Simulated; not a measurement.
# GaH4+ (triplet): correlated methods under varied settings at distance Ga1–H4 = 2.307 Å

Aim: run GaH4+ (triplet) at one geometry under a spread of methods and options, and see what each costs and gives.

Program: an electronic-structure code, Gaussian basis. Level of theory: the settings change from run to run. These are calculated values, not measurements.

29 further runs of the same task are left out: 10 for a known fault of the program, 12 that didn't finish, 7 set aside as unsound or not needed. Runs told in other sessions of the task aren't counted.

### Step 1. The geometry

The geometry derives from a PBE0/def2-TZVP stationary point (not a proven minimum). One bond is set to the value named and the two fragments are kept rigid. No spin-orbit coupling is included. The filled d shell of Ga may be among the frozen orbitals whatever the setting's name suggests.

5 atoms, charge 1, spin multiplicity 3.

Atoms are counted from 1 here; the program's logs count them from 0.

Bond lengths: Ga1–H2 1.643 Å, Ga1–H3 1.643 Å, Ga1–H5 1.643 Å. Angles: H2–Ga1–H3 69.0°, H2–Ga1–H5 132.8°, H3–Ga1–H5 132.8°.

### Step 2. MP2 on UHF/cc-pVDZ

File in.yaml:

```yaml
crystal:
  periodic: [false, false, false]
  atoms:
    - {symbol: Ga, position_ang: [0.003612, -0.003603, 0.007503]}
    - {symbol: H, position_ang: [0.656116, 0.660502, 1.361372]}
    - {symbol: H, position_ang: [-0.658903, -0.657697, 1.361384]}
    - {symbol: H, position_ang: [-0.914762, 0.912538, -1.900251]}
    - {symbol: H, position_ang: [0.667708, -0.666109, -1.341504]}
basis:
  gaussian: {orbitals: cc-pVDZ}
total_charge: 1
magnetization: {spin_polarized: true, initial_magnetization: 2}
hamiltonian: {pseudopotentials: {relativity: none}}
correlation: {method: mp2, electrons: outside_noble_gas}
scf: {lower_state_search: light}
output: {forces: true}
```

Command:

```bash
$ dft run in.yaml --threads 1 --pin off --events-out ev --progress --plain --max-ram 2393MiB
```

The log of the run:

```text
Functional definition: HF
  name "HF"
  cite "Fock, Z. Phys. 61, 126 (1930) doi:10.1007/BF01340294"
  parent pbe
  exchange = exact_x
  correlation = 0
493 factors; integrals over basis functions are off by at most 2.3e-3 eV
mean field evaluation 1: about -52382.3765 eV, gradient 7.4e0 eV
mean field evaluation 2: about -52382.3866 eV, gradient 7.4e0 eV
mean field evaluation 4: about -52383.3749 eV, gradient 1.1e0 eV
mean field evaluation 8: about -52383.4274 eV, gradient 1.5e-1 eV
mean field -52383.42887383 eV, -1925.0555043498 hartree, gradient 6.0e-6 eV, S^2 2.036656; 0 other end points of the search recorded, 0 dependent functions left out
14 core orbitals not correlated: weight in the atoms' cores, before any rotation towards them, 0.999 or more for the frozen orbitals, at most 0.002 for the correlated occupied ones
reference -52383.42887383 eV, -1925.0555043498 hartree; 4, 2 occupied and 29, 31 virtual orbitals, 493 factors
second order -1.60581699 eV of doubles, -0.00000000 eV of singles
the calculation of the forces begins
mean field evaluation 16: about -52383.4289 eV, gradient 6.0e-6 eV
Total energy: -52385.03469082 eV, -1925.1145170357 hartree
Atom 0 at     0.003612    -0.003603     0.007503 Å, force     1.265909    -1.262870    -1.744575 eV/Å
Atom 1 at     0.656116     0.660502     1.361372 Å, force    -0.167335     0.334780     0.258546 eV/Å
Atom 2 at    -0.658903    -0.657697     1.361384 Å, force    -0.335181     0.166529     0.258547 eV/Å
Atom 3 at    -0.914762     0.912538    -1.900251 Å, force    -0.103534     0.103286     0.256087 eV/Å
Atom 4 at     0.667708    -0.666109    -1.341504 Å, force    -0.659859     0.658275     0.971395 eV/Å
Dipole moment:    -0.174321     0.173901     0.055741 e Å
```

Wall time 0.69 s (1 thread of INTEL XEON PLATINUM 8581C at 2.30GHz, shared host).

From the report: ⟨S²⟩ of the determinant 2.037 (pure triplet: 2.00).

### Step 3. BCCD on ROHF/6-31G*

File in.yaml:

```yaml
crystal:
  periodic: [false, false, false]
  atoms:
    - {symbol: Ga, position_ang: [0.003612, -0.003603, 0.007503]}
    - {symbol: H, position_ang: [0.656116, 0.660502, 1.361372]}
    - {symbol: H, position_ang: [-0.658903, -0.657697, 1.361384]}
    - {symbol: H, position_ang: [-0.914762, 0.912538, -1.900251]}
    - {symbol: H, position_ang: [0.667708, -0.666109, -1.341504]}
basis:
  gaussian: {orbitals: "6-31G*"}
total_charge: 1
magnetization: {spin_polarized: false, initial_magnetization: 2}
correlation: {method: bccd, electrons: outside_noble_gas}
```

Same command.

The log of the run:

```text
Functional definition: HF
  name "HF"
  cite "Fock, Z. Phys. 61, 126 (1930) doi:10.1007/BF01340294"
  parent pbe
  exchange = exact_x
  correlation = 0
439 factors; integrals over basis functions are off by at most 2.8e-4 eV
mean field evaluation 1: about -52375.3037 eV, gradient 7.8e0 eV
mean field evaluation 2: about -52375.3144 eV, gradient 7.8e0 eV
mean field evaluation 4: about -52376.2162 eV, gradient 1.4e0 eV
mean field evaluation 8: about -52376.2339 eV, gradient 4.5e-2 eV
mean field evaluation 16: about -52376.2039 eV, gradient 1.4e0 eV
mean field evaluation 32: about -52372.9132 eV, gradient 2.2e0 eV
mean field -52376.23396353 eV, -1924.7910962734 hartree, gradient 2.4e-6 eV, S^2 2.000000; 3 other end points of the search recorded, 0 dependent functions left out
mean field evaluation 64: about -52375.5296 eV, gradient 7.0e0 eV
determinant -52376.23396353 eV, -1924.7910962734 hartree, with singles and doubles -52378.25441487 eV, -1924.8653464905 hartree
determinant -52373.13704418 eV, -1924.6772865862 hartree, with singles and doubles -52375.42675332 eV, -1924.7614318451 hartree
14 core orbitals not correlated: weight in the atoms' cores, before any rotation towards them, 0.999 or more for the frozen orbitals, at most 0.001 for the correlated occupied ones
reference -52376.23396353 eV, -1924.7910962734 hartree; 4, 2 occupied and 25, 27 virtual orbitals, 439 factors
second order -1.33145486 eV of doubles, -0.11067562 eV of singles
cycle   1  -2.02450881 eV  change   -5.9e-2 eV  update   1.7e-2
cycle   2  -2.02949198 eV  change   -5.0e-3 eV  update   6.7e-3
cycle   3  -2.03142382 eV  change   -1.9e-3 eV  update   2.6e-3
cycle   4  -2.03219606 eV  change   -7.7e-4 eV  update   1.4e-3
cycle   5  -2.03245364 eV  change   -2.6e-4 eV  update   7.5e-4
cycle   6  -2.03276170 eV  change   -3.1e-4 eV  update   3.7e-4
cycle   7  -2.03287938 eV  change   -1.2e-4 eV  update   1.3e-4
cycle   8  -2.03292072 eV  change   -4.1e-5 eV  update   4.6e-5
cycle   9  -2.03293494 eV  change   -1.4e-5 eV  update   1.8e-5
cycle  10  -2.03293784 eV  change   -2.9e-6 eV  update   7.2e-6
Total energy: -52378.26690137 eV, -1924.8658053610 hartree
```

Wall time 0.93 s (1 thread of INTEL XEON PLATINUM 8581C at 2.30GHz, shared host).

From the report: correlation -2.0329 eV; largest double amplitude 0.06.

### Step 4. HF (UHF)/6-31G

in.yaml: that of step 3 with these lines changed.

```diff
@@ -9,5 +9,6 @@
 basis:
-  gaussian: {orbitals: "6-31G*"}
+  gaussian: {orbitals: 6-31G}
 total_charge: 1
-magnetization: {spin_polarized: false, initial_magnetization: 2}
-correlation: {method: bccd, electrons: outside_noble_gas}
+magnetization: {spin_polarized: true, initial_magnetization: 2}
+hamiltonian: {xc: hf}
+output: {orbitals: {seedname: orbitals}}
```

The command is unchanged.

The log of the run:

```text
Functional definition: HF
  name "HF"
  cite "Fock, Z. Phys. 61, 126 (1930) doi:10.1007/BF01340294"
  parent pbe
  exchange = exact_x
  correlation = 0
379 factors; integrals over basis functions are off by at most 5.3e-4 eV
mean field evaluation 1: about -52374.0570 eV, gradient 6.8e0 eV
mean field evaluation 2: about -52374.0589 eV, gradient 6.8e0 eV
mean field evaluation 4: about -52374.9065 eV, gradient 1.2e0 eV
mean field evaluation 8: about -52374.9673 eV, gradient 8.4e-2 eV
mean field -52374.96732700 eV, -1924.7445482393 hartree, gradient 1.7e-5 eV, S^2 2.039578; 0 other end points of the search recorded, 0 dependent functions left out
reference -52374.96732700 eV, -1924.7445482393 hartree; 18, 16 occupied and 19, 21 virtual orbitals, 379 factors
Total energy: -52374.96732700 eV, -1924.7445482393 hartree
```

Run time: 0.33 s. Hardware: 1 thread of INTEL XEON PLATINUM 8581C at 2.30GHz, shared host.

From the report: ⟨S²⟩ of the determinant 2.040 (pure triplet: 2.00).

### Step 5. CCSD on UHF/cc-pVDZ

in.yaml: that of step 4 with these lines changed.

```diff
@@ -9,6 +9,5 @@
 basis:
-  gaussian: {orbitals: 6-31G}
+  gaussian: {orbitals: cc-pVDZ}
 total_charge: 1
 magnetization: {spin_polarized: true, initial_magnetization: 2}
-hamiltonian: {xc: hf}
-output: {orbitals: {seedname: orbitals}}
+correlation: {method: ccsd, electrons: valence}
```

Launched as before.

The log of the run:

```text
Functional definition: HF
  name "HF"
  cite "Fock, Z. Phys. 61, 126 (1930) doi:10.1007/BF01340294"
  parent pbe
  exchange = exact_x
  correlation = 0
493 factors; integrals over basis functions are off by at most 2.3e-3 eV
mean field evaluation 1: about -52382.3765 eV, gradient 7.4e0 eV
mean field evaluation 2: about -52382.3866 eV, gradient 7.4e0 eV
mean field evaluation 4: about -52383.3749 eV, gradient 1.1e0 eV
mean field evaluation 8: about -52383.4274 eV, gradient 1.5e-1 eV
mean field evaluation 16: about -52383.3640 eV, gradient 1.1e0 eV
mean field evaluation 32: about -52380.3704 eV, gradient 5.7e-2 eV
mean field -52383.42887383 eV, -1925.0555043498 hartree, gradient 6.0e-6 eV, S^2 2.036656; 1 other end points of the search recorded, 0 dependent functions left out
determinant -52383.42887383 eV, -1925.0555043498 hartree, with singles and doubles -52386.21728122 eV, -1925.1579764316 hartree
determinant -52380.37072931 eV, -1924.9431196118 hartree, with singles and doubles -52383.34693956 eV, -1925.0524933209 hartree
9 core orbitals not correlated: weight in the atoms' cores, before any rotation towards them, 1.000 or more for the frozen orbitals, at most 0.000 for the correlated occupied ones
reference -52383.42887383 eV, -1925.0555043498 hartree; 9, 7 occupied and 29, 31 virtual orbitals, 493 factors
second order -2.12288660 eV of doubles, -0.00000000 eV of singles
cycle   1  -2.77414274 eV  change   -1.3e-1 eV  update   1.8e-2
cycle   2  -2.78194169 eV  change   -7.8e-3 eV  update   7.2e-3
cycle   3  -2.78588446 eV  change   -3.9e-3 eV  update   3.3e-3
cycle   4  -2.78936711 eV  change   -3.5e-3 eV  update   1.8e-3
cycle   5  -2.79052151 eV  change   -1.2e-3 eV  update   9.8e-4
cycle   6  -2.79106274 eV  change   -5.4e-4 eV  update   4.1e-4
cycle   7  -2.79098750 eV  change    7.5e-5 eV  update   1.6e-4
cycle   8  -2.79097597 eV  change    1.2e-5 eV  update   7.6e-5
cycle   9  -2.79096503 eV  change    1.1e-5 eV  update   3.4e-5
cycle  10  -2.79097317 eV  change   -8.1e-6 eV  update   1.3e-5
Total energy: -52386.21984700 eV, -1925.1580707221 hartree
```

Run time: 1.3 s. Hardware: 1 thread of INTEL XEON PLATINUM 8581C at 2.30GHz, shared host.

From the report: ⟨S²⟩ of the determinant 2.037 (pure triplet: 2.00); correlation -2.7910 eV; T1 0.016; largest double amplitude 0.05.

### Step 6. MP2 on UHF/6-31G*

in.yaml: that of step 5 with these lines changed.

```diff
@@ -9,5 +9,6 @@
 basis:
-  gaussian: {orbitals: cc-pVDZ}
+  gaussian: {orbitals: "6-31G*"}
 total_charge: 1
 magnetization: {spin_polarized: true, initial_magnetization: 2}
-correlation: {method: ccsd, electrons: valence}
+correlation: {method: mp2, electrons: outside_noble_gas}
+scf: {lower_state_search: off}
```

The command is unchanged.

The log of the run:

```text
Functional definition: HF
  name "HF"
  cite "Fock, Z. Phys. 61, 126 (1930) doi:10.1007/BF01340294"
  parent pbe
  exchange = exact_x
  correlation = 0
these checks for a lower state are left out or cut short: stability, starts, cluster_reference, orbital_swaps, neighbouring_geometries, increment
439 factors; integrals over basis functions are off by at most 2.8e-4 eV
mean field evaluation 1: about -52375.5189 eV, gradient 7.0e0 eV
mean field evaluation 2: about -52375.5296 eV, gradient 7.0e0 eV
mean field evaluation 4: about -52376.4038 eV, gradient 1.2e0 eV
mean field evaluation 8: about -52376.4520 eV, gradient 2.1e-1 eV
mean field -52376.45506243 eV, -1924.7992215079 hartree, gradient 1.9e-6 eV, S^2 2.034955; 0 other end points of the search recorded, 0 dependent functions left out
14 core orbitals not correlated: weight in the atoms' cores, before any rotation towards them, 0.999 or more for the frozen orbitals, at most 0.001 for the correlated occupied ones
reference -52376.45506243 eV, -1924.7992215079 hartree; 4, 2 occupied and 25, 27 virtual orbitals, 439 factors
second order -1.23093871 eV of doubles, -0.00000000 eV of singles
Total energy: -52377.68600114 eV, -1924.8444576711 hartree
Checks for a lower state left out: stability, starts, cluster_reference, orbital_swaps, neighbouring_geometries, increment
```

Wall time 0.33 s (1 thread of INTEL XEON PLATINUM 8581C at 2.30GHz, shared host).

From the report: ⟨S²⟩ of the determinant 2.035 (pure triplet: 2.00).

(Continued in part 2 of 2.)

Hardware used for the timed runs behind this: one thread of Intel Xeon Platinum 8581C. The machines were shared, and the program was a development build.
